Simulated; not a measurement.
**ZnSe: a line through an energy map**

How does the energy of ZnSe (F-43m, No. 216; 2 atoms in the cell) vary with equal normal strain along x, y and z, at amplitude of mode 4 (195 cm⁻¹) = −0.068 Å?

Computed with an electronic-structure code (DFT PBE, scalar-relativistic, plane waves, PAW, unless a step's input says otherwise).

11 further runs of the same task are left out: 11 set aside as unsound or not needed.

## (1) The structure to begin with

The structure is cubic, space group F-43m (No. 216). Conventional cell: a = 5.732 Å, b = 5.732 Å, c = 5.732 Å, α = 90.00°, β = 90.00°, γ = 90.00°. Around Zn (site symmetry -43m) lie 4 Se at 2.48 Å. Around Se (site symmetry -43m) lie 4 Zn at 2.48 Å.

As a file:

```cif
data_structure
_symmetry_space_group_name_H-M 'F-43m'
_symmetry_Int_Tables_number 216
_cell_length_a 5.7317
_cell_length_b 5.7317
_cell_length_c 5.7317
_cell_angle_alpha 90.000
_cell_angle_beta 90.000
_cell_angle_gamma 90.000
_cell_volume 188.30
loop_
_atom_site_label
_atom_site_type_symbol
_atom_site_symmetry_multiplicity
_atom_site_Wyckoff_symbol
_atom_site_fract_x
_atom_site_fract_y
_atom_site_fract_z
_atom_site_occupancy
Zn1 Zn 4 a 0.00000 0.00000 0.00000 1
Se1 Se 4 c 0.25000 0.25000 0.25000 1
```

This cell was relaxed beforehand with the same method: volume 23.54 Å³/atom, gap on the mesh 1.15 eV.

## (2) The scan

The energy is mapped over a normal mode and a strain (zone-centre modes of the cell shown).

First coordinate, amplitude of mode 4 (195 cm⁻¹), largest displacement in the unstrained cell: 11 values from −0.085 Å. Second coordinate, equal normal strain along x, y and z: 7 values from −2.50 %.

Nothing else is relaxed (the pattern is fixed in fractional coordinates). Energies count from the relaxed high-symmetry cell. Points are written as (first, second).

The modes come from a phonon run on the reference cell, made beforehand.

The patterns, per unit of each coordinate (Å):

| atom | x1 | y1 | z1 |
| --- | --- | --- | --- |
| Zn1 | 1.000 | 0.000 | 0.000 |
| Se2 | -0.828 | 0.000 | 0.000 |

## (3) Point (−0.068 Å, −1.67 %)

File input.yaml:

```yaml
crystal:
  lattice:
    - [0.0, 2.8179736978, 2.8179736978]
    - [2.8179736978, 0.0, 2.8179736978]
    - [2.8179736978, 2.8179736978, 0.0]
  atoms:
    - { symbol: Zn, position: [0.0118639148, -0.0118639148, -0.0118639148] }
    - { symbol: Se, position: [0.7401778786, 0.7598221214, 0.7598221214] }
basis:
  ecutwfc: 520.0
kpoints:
  mp_grid: { grid: [8, 8, 8] }
hamiltonian:
  xc: pbe
  pseudopotentials: { kind: paw, paw: { folder: soft_1 } }
scf:
  occupations: { method: gaussian, width: 0.05 }
output:
  forces: true
  stress: true
  eigenvalues: true
```

Run with:

```
dft run input.yaml --threads 1 --pin off --max-ram 2048MiB --backend cpu --events-out ev --progress --plain --runs-dir out
```

The program printed:

```text
Warning: RAYON_NUM_THREADS=1 ignored (pool sized by the plan → 1); use --threads N
Engine: dft, x86_64-unknown-linux-gnu
Pseudopotentials: kind: paw
Pseudopotential: Zn, paw, valence charge 12, recommended cutoff 420 eV (normal), <dir>
Pseudopotential: Se, paw, valence charge 16, recommended cutoff 420 eV (normal), <dir>
Functional definition: PBE
  parameter kappa = 0.804
  parameter beta = 0.06672455060314922
  exchange = pbe_x(kappa = kappa, mu = beta*pi^2/3)
  correlation = pbe_c(beta = beta)
Crystal: 2 atoms, lattice volume = 44.755 Å³
Basis set: ecut = 520 eV, 1243 PW (Γ), exchange–correlation on 60×60×60 points (8 copies of the dense FFT grid, shifted against one another)
Bands: 18, of which v1, the nominal top of the filled ones, is band 14 counted from 1 (13 counted from 0)
Symmetry: 4 space group operations
Space group: Imm2 (ITA 44), of the structure as read, at distance tolerance 3.6e-5 Å
k-points: 95 of 512 (time reversal used)
Non-local potential: Zn, projectors of the file, l = 0: 2, l = 1: 2, l = 2: 3, l = 3: 1
Non-local potential: Se, projectors of the file, l = 0: 2, l = 1: 2, l = 2: 3, l = 3: 1
PAW form: soft (Blöchl's): semilocal exchange-correlation on the pseudo side does not see the compensation charge
PAW one-centre angular grid: Zn, 590 points (default); XC on 64 Gauss nodes
PAW one-centre angular grid: Se, 590 points (default); XC on 64 Gauss nodes
Initial density: superposition of atomic densities (chi_scale 0.1, normalization cell, long waves kept (reshape's long-wave potential 0.00 eV rms))
Initial wavefunctions: pseudopotential atomic-orbital guess
Functional: x = pbe(κ = 0.804, μ = 0.2195149727645171), c = pbe(β = 0.06672455060314922)
SCF iter   1: F=—  HF=-8789.815533 eV  |F-HF|=—  |Δ(HF+E_count)|=         —  Δρ=6.23e-2  dr2=1.05e0  ethr=3.10e-3  ⟨swp⟩=6.0  Hψ=9646  notcnv=0
preconditioner: auto → none  [insulator: Δε(μ)=1.089 eV  Ē_g=12.875 eV  σ=0.050 eV  W_gap=1.00  n_scr=14 (ndim 8)  ℏωp=23.5 eV  f_vac=0.049  D(μ)=0.00/eV (n_scr^D=0)  ε∞_Penn≈4.3]
SCF iter   2: F=—  HF=-8789.572543 eV  |F-HF|=—  |Δ(HF+E_count)|=   2.43e-1  Δρ=2.47e-2  dr2=1.82e-1  ethr=3.10e-3  ⟨swp⟩=3.0  Hψ=3945  notcnv=0
SCF iter   3: F=—  HF=-8789.490376 eV  |F-HF|=—  |Δ(HF+E_count)|=   8.22e-2  Δρ=1.27e-2  dr2=3.77e-2  ethr=6.51e-4  ⟨swp⟩=2.1  Hψ=3609  notcnv=0
SCF iter   4: F=—  HF=-8789.484404 eV  |F-HF|=—  |Δ(HF+E_count)|=   5.97e-3  Δρ=2.87e-3  dr2=2.13e-3  ethr=1.35e-4  ⟨swp⟩=2.0  Hψ=3610  notcnv=0
SCF iter   5: F=—  HF=-8789.484978 eV  |F-HF|=—  |Δ(HF+E_count)|=   5.74e-4  Δρ=9.56e-4  dr2=3.27e-4  ethr=7.62e-6  ⟨swp⟩=2.0  Hψ=2942  notcnv=0
SCF iter   6: F=—  HF=-8789.485046 eV  |F-HF|=—  |Δ(HF+E_count)|=   6.87e-5  Δρ=9.86e-5  dr2=2.87e-6  ethr=1.17e-6  ⟨swp⟩=2.0  Hψ=3040  notcnv=0
SCF iter   7: F=—  HF=-8789.485043 eV  |F-HF|=—  |Δ(HF+E_count)|=   3.11e-6  Δρ=3.58e-5  dr2=5.65e-7  ethr=1.03e-8  ⟨swp⟩=2.0  Hψ=3040  notcnv=0
SCF iter   8: F=-8789.485043 eV  HF=-8789.485043 eV  |F-HF|=6.33e-8  |Δ(HF+E_count)|=   2.03e-7  Δρ=1.66e-5  dr2=6.73e-8  ethr=3.57e-10  ⟨swp⟩=3.1  Hψ=7969  notcnv=0
SCF 1 converged in 8 iterations: F = -8789.485043 eV  dr2 = 6.73e-8
SCF converged after 8 iterations
Free energy (F): -8789.485043 eV
Harris-Foulkes:  -8789.485043 eV  (|F-HF|=6.33e-8)
Internal energy: -8789.485043 eV  (E = F + TS)
E sigma→0 (E₀):  -8789.485043 eV
Fermi energy:    7.503098 eV
--- Per-component energies (eV) ---
  E_band       = -383.510146
  E_kinetic    = 258.697530
  E_local      = -4818.963039  (includes V_loc(G=0)·N_el)
  E_nonlocal   = 466.844785
  E_hartree    = 2230.699384
  E_xc         = -163.783321
  E_vxc        = -141.735596  (∫ρ·V_xc dr)
  E_paw        = -4028.678201  (= ΣΔE_a)
  E_vpaw       = -609.760503  (= ΣTr[D̂ρ^β])
  E_aug_tail   = 0.000091  (compensation charges beyond the density's cutoff)
  E_ewald      = -2734.302272
  E_smearing   = -0.000000  (= −TS)
  E_closure    = -0.000000  (closes the sum)
  Σ components = -8789.485043   (vs F -8789.485043, Δ=0.00e0)
--- Forces (eV/Å), atoms counted from 1 ---
  atom   1  Zn     0.72074515     0.00000000    -0.00000000
  atom   2  Se    -0.72076824    -0.00000000     0.00000000
  max |Σ_I F_I| component: 2.31e-5 eV/Å
--- Stress (GPa, compression-positive) ---
        3.382777       0.000000      -0.000000
        0.000000       3.836326       2.790709
       -0.000000       2.790709       3.836326
  P = ⅓ Tr σ = 3.6851 GPa (36.851 kbar)
--- Band table (eV; the first three rows and the last of 95) ---
  k-point 0: bands = ["-40.1362", "-40.1356", "-40.1218", "-40.1154", "-40.1122", "-6.6229", "0.0676", "0.1376", "0.2085", "0.5229", "0.5277", "6.6022", "6.7859", "6.8763", "8.1299", "12.5155", "12.5628", "12.7101"]
  k-point 1: bands = ["-40.1362", "-40.1356", "-40.1218", "-40.1154", "-40.1122", "-6.5213", "0.0842", "0.1459", "0.2180", "0.5218", "0.5282", "5.5232", "6.4487", "6.6877", "9.0835", "12.4592", "12.7683", "12.9793"]
  k-point 2: bands = ["-40.1361", "-40.1356", "-40.1218", "-40.1154", "-40.1122", "-6.2575", "0.1220", "0.1727", "0.2677", "0.5232", "0.5349", "3.7829", "6.1183", "6.4075", "9.4788", "12.9440", "13.3786", "13.3994"]
  k-point 94: bands = ["-40.1363", "-40.1353", "-40.1218", "-40.1153", "-40.1120", "-5.5130", "0.2429", "0.3639", "0.4602", "0.5027", "0.8342", "1.9895", "3.9677", "4.0362", "12.1542", "12.3528", "13.8725", "14.5235"]
```

Wall time 10 s (1 thread of Intel Xeon Platinum 8259CL at 2.50GHz (Skylake/Cascade Lake), shared host); peak memory 0.47 GiB.

That is 67 meV from the zero.

## (4) Point (−0.068 Å, 0.00 %)

Changes to input.yaml since step 3:

```diff
@@ -2,5 +2,5 @@
   lattice:
-    - [0.0, 2.8179736978, 2.8179736978]
-    - [2.8179736978, 0.0, 2.8179736978]
-    - [2.8179736978, 2.8179736978, 0.0]
+    - [0.0, 2.8658331108, 2.8658331108]
+    - [2.8658331108, 0.0, 2.8658331108]
+    - [2.8658331108, 2.8658331108, 0.0]
   atoms:
```

Run with:

```
dft run input.yaml --threads 1 --pin off --max-ram 2048MiB --backend cpu --events-out ev --progress --plain --runs-dir out
```

The program printed:

```text
Warning: RAYON_NUM_THREADS=1 ignored (pool sized by the plan → 1); use --threads N
[... 9 set-up lines as earlier in the session ...]
Crystal: 2 atoms, lattice volume = 47.074 Å³
Basis set: ecut = 520 eV, 1243 PW (Γ), exchange–correlation on 64×64×64 points (8 copies of the dense FFT grid, shifted against one another)
Bands: 18, of which v1, the nominal top of the filled ones, is band 14 counted from 1 (13 counted from 0)
[... 2 set-up lines as earlier in the session ...]
k-points: 95 of 512 (time reversal used)
[... 8 set-up lines as earlier in the session ...]
SCF iter   1: F=—  HF=-8789.857441 eV  |F-HF|=—  |Δ(HF+E_count)|=         —  Δρ=6.17e-2  dr2=1.09e0  ethr=3.10e-3  ⟨swp⟩=6.0  Hψ=9540  notcnv=0
preconditioner: auto → none  [insulator: Δε(μ)=0.850 eV  Ē_g=12.643 eV  σ=0.050 eV  W_gap=1.00  n_scr=14 (ndim 8)  ℏωp=23.0 eV  f_vac=0.069  D(μ)=0.00/eV (n_scr^D=0)  ε∞_Penn≈4.3]
SCF iter   2: F=—  HF=-8789.604946 eV  |F-HF|=—  |Δ(HF+E_count)|=   2.52e-1  Δρ=2.40e-2  dr2=1.88e-1  ethr=3.10e-3  ⟨swp⟩=3.0  Hψ=3959  notcnv=0
SCF iter   3: F=—  HF=-8789.518941 eV  |F-HF|=—  |Δ(HF+E_count)|=   8.60e-2  Δρ=1.24e-2  dr2=3.76e-2  ethr=6.71e-4  ⟨swp⟩=2.1  Hψ=3614  notcnv=0
SCF iter   4: F=—  HF=-8789.512952 eV  |F-HF|=—  |Δ(HF+E_count)|=   5.99e-3  Δρ=2.80e-3  dr2=2.16e-3  ethr=1.34e-4  ⟨swp⟩=2.0  Hψ=3610  notcnv=0
SCF iter   5: F=—  HF=-8789.513498 eV  |F-HF|=—  |Δ(HF+E_count)|=   5.46e-4  Δρ=9.52e-4  dr2=3.36e-4  ethr=7.72e-6  ⟨swp⟩=2.0  Hψ=2943  notcnv=0
SCF iter   6: F=—  HF=-8789.513585 eV  |F-HF|=—  |Δ(HF+E_count)|=   8.71e-5  Δρ=8.60e-5  dr2=2.47e-6  ethr=1.20e-6  ⟨swp⟩=2.0  Hψ=3040  notcnv=0
SCF iter   7: F=—  HF=-8789.513584 eV  |F-HF|=—  |Δ(HF+E_count)|=   1.15e-6  Δρ=3.79e-5  dr2=6.48e-7  ethr=8.82e-9  ⟨swp⟩=2.0  Hψ=3040  notcnv=0
SCF iter   8: F=-8789.513584 eV  HF=-8789.513584 eV  |F-HF|=7.06e-8  |Δ(HF+E_count)|=   2.05e-7  Δρ=1.77e-5  dr2=7.91e-8  ethr=3.57e-10  ⟨swp⟩=3.2  Hψ=8255  notcnv=0
SCF 1 converged in 8 iterations: F = -8789.513584 eV  dr2 = 7.91e-8
SCF converged after 8 iterations
Free energy (F): -8789.513584 eV
Harris-Foulkes:  -8789.513584 eV  (|F-HF|=7.06e-8)
Internal energy: -8789.513584 eV  (E = F + TS)
E sigma→0 (E₀):  -8789.513584 eV
Fermi energy:    6.731537 eV
--- Per-component energies (eV) ---
  E_band       = -398.429172
  E_kinetic    = 257.236255
  E_local      = -4894.752187  (includes V_loc(G=0)·N_el)
  E_nonlocal   = 467.257576
  E_hartree    = 2261.426403
  E_xc         = -163.102442
  E_vxc        = -140.816749  (∫ρ·V_xc dr)
  E_paw        = -4028.939854  (= ΣΔE_a)
  E_vpaw       = -610.217462  (= ΣTr[D̂ρ^β])
  E_aug_tail   = 0.000090  (compensation charges beyond the density's cutoff)
  E_ewald      = -2688.639424
  E_smearing   = -0.000000  (= −TS)
  E_closure    = 0.000000  (closes the sum)
  Σ components = -8789.513584   (vs F -8789.513584, Δ=0.00e0)
--- Forces (eV/Å), atoms counted from 1 ---
  atom   1  Zn     0.61601145     0.00000000    -0.00000000
  atom   2  Se    -0.61603199    -0.00000000    -0.00000000
  max |Σ_I F_I| component: 2.05e-5 eV/Å
--- Stress (GPa, compression-positive) ---
        0.185976      -0.000000      -0.000000
       -0.000000       0.516310       1.964300
       -0.000000       1.964300       0.516310
  P = ⅓ Tr σ = 0.4062 GPa (4.062 kbar)
--- Band table (eV; the first three rows and the last of 95) ---
  k-point 0: bands = ["-40.7061", "-40.7058", "-40.6922", "-40.6849", "-40.6821", "-6.9752", "-0.4208", "-0.3576", "-0.2964", "-0.0188", "-0.0156", "5.9269", "6.1104", "6.2069", "7.2561", "11.8541", "11.9012", "12.0493"]
  k-point 1: bands = ["-40.7060", "-40.7058", "-40.6922", "-40.6849", "-40.6821", "-6.8832", "-0.4060", "-0.3492", "-0.2855", "-0.0196", "-0.0152", "4.8837", "5.7873", "6.0267", "8.2214", "11.7698", "12.0867", "12.3017"]
  k-point 2: bands = ["-40.7060", "-40.7059", "-40.6922", "-40.6849", "-40.6820", "-6.6457", "-0.3723", "-0.3242", "-0.2322", "-0.0183", "-0.0096", "3.2417", "5.4847", "5.7697", "8.6674", "12.2501", "12.5719", "12.7054"]
  k-point 94: bands = ["-40.7061", "-40.7056", "-40.6922", "-40.6848", "-40.6819", "-5.9826", "-0.2554", "-0.1604", "-0.0709", "-0.0329", "0.2537", "1.5546", "3.4994", "3.5960", "11.4520", "11.4806", "13.0889", "13.8512"]
```

It took 11 s on 1 thread of Intel Xeon Platinum 8259CL at 2.50GHz (Skylake/Cascade Lake), shared host; peak memory 0.47 GiB.

On the map this point reads 38 meV.

## (5) The run at (−0.068 Å, 0.83 %)

Changes to input.yaml since step 4:

```diff
@@ -2,5 +2,5 @@
   lattice:
-    - [0.0, 2.8658331108, 2.8658331108]
-    - [2.8658331108, 0.0, 2.8658331108]
-    - [2.8658331108, 2.8658331108, 0.0]
+    - [0.0, 2.8896195256, 2.8896195256]
+    - [2.8896195256, 0.0, 2.8896195256]
+    - [2.8896195256, 2.8896195256, 0.0]
   atoms:
```

Run with:

```
dft run input.yaml --threads 1 --pin off --max-ram 2048MiB --backend cpu --events-out ev --progress --plain --runs-dir out
```

The program printed:

```text
Warning: RAYON_NUM_THREADS=1 ignored (pool sized by the plan → 1); use --threads N
[... 9 set-up lines as earlier in the session ...]
Crystal: 2 atoms, lattice volume = 48.256 Å³
Basis set: ecut = 520 eV, 1291 PW (Γ), exchange–correlation on 64×64×64 points (8 copies of the dense FFT grid, shifted against one another)
Bands: 18, of which v1, the nominal top of the filled ones, is band 14 counted from 1 (13 counted from 0)
[... 2 set-up lines as earlier in the session ...]
k-points: 95 of 512 (time reversal used)
[... 8 set-up lines as earlier in the session ...]
SCF iter   1: F=—  HF=-8789.861565 eV  |F-HF|=—  |Δ(HF+E_count)|=         —  Δρ=6.14e-2  dr2=1.11e0  ethr=3.10e-3  ⟨swp⟩=6.0  Hψ=9513  notcnv=0
preconditioner: auto → none  [insulator: Δε(μ)=0.736 eV  Ē_g=12.533 eV  σ=0.050 eV  W_gap=1.00  n_scr=14 (ndim 8)  ℏωp=22.7 eV  f_vac=0.080  D(μ)=0.00/eV (n_scr^D=0)  ε∞_Penn≈4.3]
SCF iter   2: F=—  HF=-8789.604146 eV  |F-HF|=—  |Δ(HF+E_count)|=   2.57e-1  Δρ=2.37e-2  dr2=1.92e-1  ethr=3.10e-3  ⟨swp⟩=3.0  Hψ=3955  notcnv=0
SCF iter   3: F=—  HF=-8789.516676 eV  |F-HF|=—  |Δ(HF+E_count)|=   8.75e-2  Δρ=1.21e-2  dr2=3.70e-2  ethr=6.84e-4  ⟨swp⟩=2.1  Hψ=3613  notcnv=0
SCF iter   4: F=—  HF=-8789.510867 eV  |F-HF|=—  |Δ(HF+E_count)|=   5.81e-3  Δρ=2.79e-3  dr2=2.24e-3  ethr=1.32e-4  ⟨swp⟩=2.0  Hψ=3610  notcnv=0
SCF iter   5: F=—  HF=-8789.511356 eV  |F-HF|=—  |Δ(HF+E_count)|=   4.90e-4  Δρ=9.76e-4  dr2=3.48e-4  ethr=8.00e-6  ⟨swp⟩=2.0  Hψ=2948  notcnv=0
SCF iter   6: F=—  HF=-8789.511456 eV  |F-HF|=—  |Δ(HF+E_count)|=   9.97e-5  Δρ=7.82e-5  dr2=2.19e-6  ethr=1.24e-6  ⟨swp⟩=2.0  Hψ=3039  notcnv=0
SCF iter   7: F=—  HF=-8789.511456 eV  |F-HF|=—  |Δ(HF+E_count)|=   2.00e-7  Δρ=3.47e-5  dr2=6.02e-7  ethr=7.82e-9  ⟨swp⟩=2.0  Hψ=3040  notcnv=0
SCF iter   8: F=-8789.511455 eV  HF=-8789.511456 eV  |F-HF|=7.01e-8  |Δ(HF+E_count)|=   1.66e-7  Δρ=1.71e-5  dr2=7.58e-8  ethr=3.57e-10  ⟨swp⟩=3.6  Hψ=9081  notcnv=0
SCF 1 converged in 8 iterations: F = -8789.511455 eV  dr2 = 7.58e-8
SCF converged after 8 iterations
Free energy (F): -8789.511455 eV
Harris-Foulkes:  -8789.511456 eV  (|F-HF|=7.01e-8)
Internal energy: -8789.511455 eV  (E = F + TS)
E sigma→0 (E₀):  -8789.511455 eV
Fermi energy:    6.368319 eV
--- Per-component energies (eV) ---
  E_band       = -405.527527
  E_kinetic    = 256.564470
  E_local      = -4931.612986  (includes V_loc(G=0)·N_el)
  E_nonlocal   = 467.453635
  E_hartree    = 2276.435050
  E_xc         = -162.782494
  E_vxc        = -140.384123  (∫ρ·V_xc dr)
  E_paw        = -4029.061805  (= ΣΔE_a)
  E_vpaw       = -610.429640  (= ΣTr[D̂ρ^β])
  E_aug_tail   = 0.000090  (compensation charges beyond the density's cutoff)
  E_ewald      = -2666.507413
  E_smearing   = -0.000000  (= −TS)
  E_closure    = 0.000000  (closes the sum)
  Σ components = -8789.511455   (vs F -8789.511455, Δ=0.00e0)
--- Forces (eV/Å), atoms counted from 1 ---
  atom   1  Zn     0.56862754     0.00000000     0.00000000
  atom   2  Se    -0.56864818    -0.00000000     0.00000000
  max |Σ_I F_I| component: 2.06e-5 eV/Å
--- Stress (GPa, compression-positive) ---
       -1.136346       0.000000      -0.000000
       -0.000000      -0.859187       1.609879
       -0.000000       1.609879      -0.859187
  P = ⅓ Tr σ = -0.9516 GPa (-9.516 kbar)
--- Band table (eV; the first three rows and the last of 95) ---
  k-point 0: bands = ["-40.9762", "-40.9761", "-40.9625", "-40.9547", "-40.9521", "-7.1439", "-0.6561", "-0.5962", "-0.5396", "-0.2789", "-0.2765", "5.6096", "5.7927", "5.8922", "6.8444", "11.5403", "11.5872", "11.7356"]
  k-point 1: bands = ["-40.9761", "-40.9761", "-40.9625", "-40.9547", "-40.9520", "-7.0564", "-0.6422", "-0.5878", "-0.5281", "-0.2797", "-0.2761", "4.5823", "5.4764", "5.7158", "7.8150", "11.4435", "11.7638", "11.9802"]
  k-point 2: bands = ["-40.9761", "-40.9761", "-40.9625", "-40.9547", "-40.9520", "-6.8313", "-0.6105", "-0.5639", "-0.4736", "-0.2784", "-0.2710", "2.9876", "5.1868", "5.4696", "8.2822", "11.9195", "12.1934", "12.3760"]
  k-point 94: bands = ["-40.9762", "-40.9759", "-40.9625", "-40.9547", "-40.9519", "-6.2057", "-0.4963", "-0.4124", "-0.3266", "-0.2905", "-0.0240", "1.3508", "3.2796", "3.3876", "11.0226", "11.1620", "12.7165", "13.5333"]
```

It took 12 s on 1 thread of Intel Xeon Platinum 8259CL at 2.50GHz (Skylake/Cascade Lake), shared host; peak memory 0.47 GiB.

Energy on the map's scale: 41 meV.

[end of part 1 of 2]
